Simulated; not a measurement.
## Molecular dynamics of NiH12Cl2O6

input.yaml

```yaml
accuracy: low
crystal:
  lattice:
    - [5.1712, -3.5552, 0.0]
    - [5.1712, 3.5552, 0.0]
    - [-3.544333, 0.0, 5.621776]
  atoms:
    - { symbol: Ni, position: [0.0, 0.0, 0.0], spin: 0.8 }
    - { symbol: H, position: [0.801, 0.399, 0.269] }
    - { symbol: H, position: [0.601, 0.199, 0.731] }
    - { symbol: H, position: [0.199, 0.601, 0.731] }
    - { symbol: H, position: [0.399, 0.801, 0.269] }
    - { symbol: H, position: [0.212, 0.676, 0.225] }
    - { symbol: H, position: [0.324, 0.788, 0.775] }
    - { symbol: H, position: [0.788, 0.324, 0.775] }
    - { symbol: H, position: [0.676, 0.212, 0.225] }
    - { symbol: H, position: [0.181, 0.181, 0.549] }
    - { symbol: H, position: [0.819, 0.819, 0.451] }
    - { symbol: H, position: [0.26, 0.26, 0.839] }
    - { symbol: H, position: [0.74, 0.74, 0.161] }
    - { symbol: Cl, position: [0.2691, 0.2691, 0.167] }
    - { symbol: Cl, position: [0.7309, 0.7309, 0.833] }
    - { symbol: O, position: [0.8266, 0.2326, 0.244] }
    - { symbol: O, position: [0.7674, 0.1734, 0.756] }
    - { symbol: O, position: [0.1734, 0.7674, 0.756] }
    - { symbol: O, position: [0.2326, 0.8266, 0.244] }
    - { symbol: O, position: [0.281, 0.281, 0.696] }
    - { symbol: O, position: [0.719, 0.719, 0.304] }
magnetization:
  spin_polarized: true
basis:
  ecutwfc: 420.0
kpoints:
  mp_grid: { grid: [2, 2, 2] }
hamiltonian:
  xc: pbe
scf:
  occupations: { method: fermi_dirac, width: 0.05 }
  lower_state_search: "off"
md:
  timestep: 0.5
  n_steps: 40
  ensemble: nvt_langevin
  temperature: 1500.0
  initial_velocities: maxwell_boltzmann
  seed: 880065
  friction: 0.005
```

Launched with:

```bash
$ dft run input.yaml --threads 1 --pin off --max-ram 3072MiB --backend cpu --events-out ev --progress --plain --runs-dir out
```

It starts from an unrelaxed structure (largest force component 2.39 eV/Å).

Output, in part (step lines):

```
md step     0: t =     0.00 fs  T =  1428.6 K  F+E_penalty+E_count = -11598.52732041 eV  E_kin = 3.877800 eV  (16 SCF iters)
md step     1: t =     0.50 fs  T =  1439.7 K  F+E_penalty+E_count = -11598.53165659 eV  E_kin = 3.907916 eV  (8 SCF iters)
md step     2: t =     1.00 fs  T =  1417.8 K  F+E_penalty+E_count = -11598.46515360 eV  E_kin = 3.848499 eV  (8 SCF iters)
md step     3: t =     1.50 fs  T =  1397.1 K  F+E_penalty+E_count = -11598.38444866 eV  E_kin = 3.792367 eV  (8 SCF iters)
md step     4: t =     2.00 fs  T =  1447.1 K  F+E_penalty+E_count = -11598.34052035 eV  E_kin = 3.927987 eV  (8 SCF iters)
md step     5: t =     2.50 fs  T =  1426.2 K  F+E_penalty+E_count = -11598.33185789 eV  E_kin = 3.871463 eV  (8 SCF iters)
md step     6: t =     3.00 fs  T =  1371.7 K  F+E_penalty+E_count = -11598.30344598 eV  E_kin = 3.723408 eV  (8 SCF iters)
md step     7: t =     3.50 fs  T =  1331.9 K  F+E_penalty+E_count = -11598.20227916 eV  E_kin = 3.615510 eV  (8 SCF iters)
md step     8: t =     4.00 fs  T =  1298.7 K  F+E_penalty+E_count = -11598.01579943 eV  E_kin = 3.525229 eV  (8 SCF iters)
md step     9: t =     4.50 fs  T =  1265.2 K  F+E_penalty+E_count = -11597.81814056 eV  E_kin = 3.434362 eV  (8 SCF iters)
md step    10: t =     5.00 fs  T =  1238.0 K  F+E_penalty+E_count = -11597.69453551 eV  E_kin = 3.360537 eV  (8 SCF iters)
md step    11: t =     5.50 fs  T =  1240.8 K  F+E_penalty+E_count = -11597.65589169 eV  E_kin = 3.368059 eV  (8 SCF iters)
md step    12: t =     6.00 fs  T =  1244.5 K  F+E_penalty+E_count = -11597.66747430 eV  E_kin = 3.378250 eV  (8 SCF iters)
md step    13: t =     6.50 fs  T =  1247.0 K  F+E_penalty+E_count = -11597.69110778 eV  E_kin = 3.384810 eV  (8 SCF iters)
md step    14: t =     7.00 fs  T =  1247.3 K  F+E_penalty+E_count = -11597.69142120 eV  E_kin = 3.385630 eV  (8 SCF iters)
md step    15: t =     7.50 fs  T =  1269.0 K  F+E_penalty+E_count = -11597.66535100 eV  E_kin = 3.444649 eV  (8 SCF iters)
md step    16: t =     8.00 fs  T =  1270.4 K  F+E_penalty+E_count = -11597.62022848 eV  E_kin = 3.448369 eV  (8 SCF iters)
md step    17: t =     8.50 fs  T =  1240.6 K  F+E_penalty+E_count = -11597.58053191 eV  E_kin = 3.367517 eV  (8 SCF iters)
md step    18: t =     9.00 fs  T =  1268.0 K  F+E_penalty+E_count = -11597.58014088 eV  E_kin = 3.441904 eV  (8 SCF iters)
md step    19: t =     9.50 fs  T =  1278.8 K  F+E_penalty+E_count = -11597.58663210 eV  E_kin = 3.471303 eV  (8 SCF iters)
md step    20: t =    10.00 fs  T =  1247.8 K  F+E_penalty+E_count = -11597.54941129 eV  E_kin = 3.387096 eV  (8 SCF iters)
md step    21: t =    10.50 fs  T =  1178.0 K  F+E_penalty+E_count = -11597.45506781 eV  E_kin = 3.197571 eV  (8 SCF iters)
md step    22: t =    11.00 fs  T =  1171.9 K  F+E_penalty+E_count = -11597.34144593 eV  E_kin = 3.181097 eV  (8 SCF iters)
md step    23: t =    11.50 fs  T =  1152.6 K  F+E_penalty+E_count = -11597.28432758 eV  E_kin = 3.128631 eV  (8 SCF iters)
md step    24: t =    12.00 fs  T =  1172.5 K  F+E_penalty+E_count = -11597.32046438 eV  E_kin = 3.182637 eV  (8 SCF iters)
md step    25: t =    12.50 fs  T =  1203.8 K  F+E_penalty+E_count = -11597.40907985 eV  E_kin = 3.267794 eV  (9 SCF iters)
md step    26: t =    13.00 fs  T =  1226.7 K  F+E_penalty+E_count = -11597.45270978 eV  E_kin = 3.329955 eV  (8 SCF iters)
md step    27: t =    13.50 fs  T =  1194.4 K  F+E_penalty+E_count = -11597.35981574 eV  E_kin = 3.242184 eV  (9 SCF iters)
md step    28: t =    14.00 fs  T =  1082.9 K  F+E_penalty+E_count = -11597.12645375 eV  E_kin = 2.939608 eV  (8 SCF iters)
md step    29: t =    14.50 fs  T =   978.1 K  F+E_penalty+E_count = -11596.85513262 eV  E_kin = 2.654985 eV  (8 SCF iters)
md step    30: t =    15.00 fs  T =   908.0 K  F+E_penalty+E_count = -11596.67650837 eV  E_kin = 2.464788 eV  (8 SCF iters)
md step    31: t =    15.50 fs  T =   873.3 K  F+E_penalty+E_count = -11596.64594766 eV  E_kin = 2.370430 eV  (8 SCF iters)
md step    32: t =    16.00 fs  T =   901.5 K  F+E_penalty+E_count = -11596.71585080 eV  E_kin = 2.447099 eV  (8 SCF iters)
md step    33: t =    16.50 fs  T =   934.0 K  F+E_penalty+E_count = -11596.82773803 eV  E_kin = 2.535187 eV  (8 SCF iters)
md step    34: t =    17.00 fs  T =   981.7 K  F+E_penalty+E_count = -11596.93527397 eV  E_kin = 2.664823 eV  (8 SCF iters)
md step    35: t =    17.50 fs  T =   988.6 K  F+E_penalty+E_count = -11597.01996365 eV  E_kin = 2.683616 eV  (8 SCF iters)
md step    36: t =    18.00 fs  T =   985.1 K  F+E_penalty+E_count = -11597.08976033 eV  E_kin = 2.673909 eV  (9 SCF iters)
md step    37: t =    18.50 fs  T =  1004.5 K  F+E_penalty+E_count = -11597.13993509 eV  E_kin = 2.726741 eV  (8 SCF iters)
md step    38: t =    19.00 fs  T =   976.7 K  F+E_penalty+E_count = -11597.13732391 eV  E_kin = 2.651079 eV  (8 SCF iters)
md step    39: t =    19.50 fs  T =   957.9 K  F+E_penalty+E_count = -11597.06866263 eV  E_kin = 2.600151 eV  (9 SCF iters)
md step    40: t =    20.00 fs  T =   900.0 K  F+E_penalty+E_count = -11596.95898223 eV  E_kin = 2.442995 eV  (8 SCF iters)
```

All steps were run. The mean temperature of the second half is 30 % below the set value. A run of 0.02 ps of so small a system gives no equilibrium averages. No Hubbard correction was used and the magnetic state wasn't searched. Limits of this set-up: coarse k mesh, low accuracy level.

Mean squared displacements from the first frame to the last, about the centre of mass: Ni 0.01 Å², H 0.15 Å², Cl 0.09 Å², O 0.07 Å².

Last frame:

```xyz
21
Lattice="5.1712 -3.5552 0.0000 5.1712 3.5552 0.0000 -3.5443 0.0000 5.6218" Properties=species:S:1:pos:R:3
Ni -0.109 0.022 0.035
H 5.413 -1.276 1.429
H 1.314 -1.609 3.939
H 1.870 1.527 4.041
H 5.274 1.072 1.254
H 3.843 1.531 0.998
H 3.088 2.296 4.207
H 2.552 -1.418 4.704
H 3.911 -1.380 1.273
H -0.057 0.408 3.118
H 6.640 -0.264 2.388
H -0.075 -0.030 4.760
H 7.001 0.073 0.777
Cl 2.465 -0.032 0.899
Cl 4.533 0.118 4.960
O 4.699 -1.904 1.237
O 2.058 -2.121 4.270
O 2.200 2.414 4.093
O 4.708 1.831 1.320
O 0.388 -0.210 3.744
O 6.247 -0.155 1.546
```

Time of the run: 8 min on 1 thread of Intel(R) Xeon(R) Platinum 8259CL CPU @ 2.50GHz (Skylake/Cascade Lake), with other jobs on the host, peak memory 0.61 GiB.
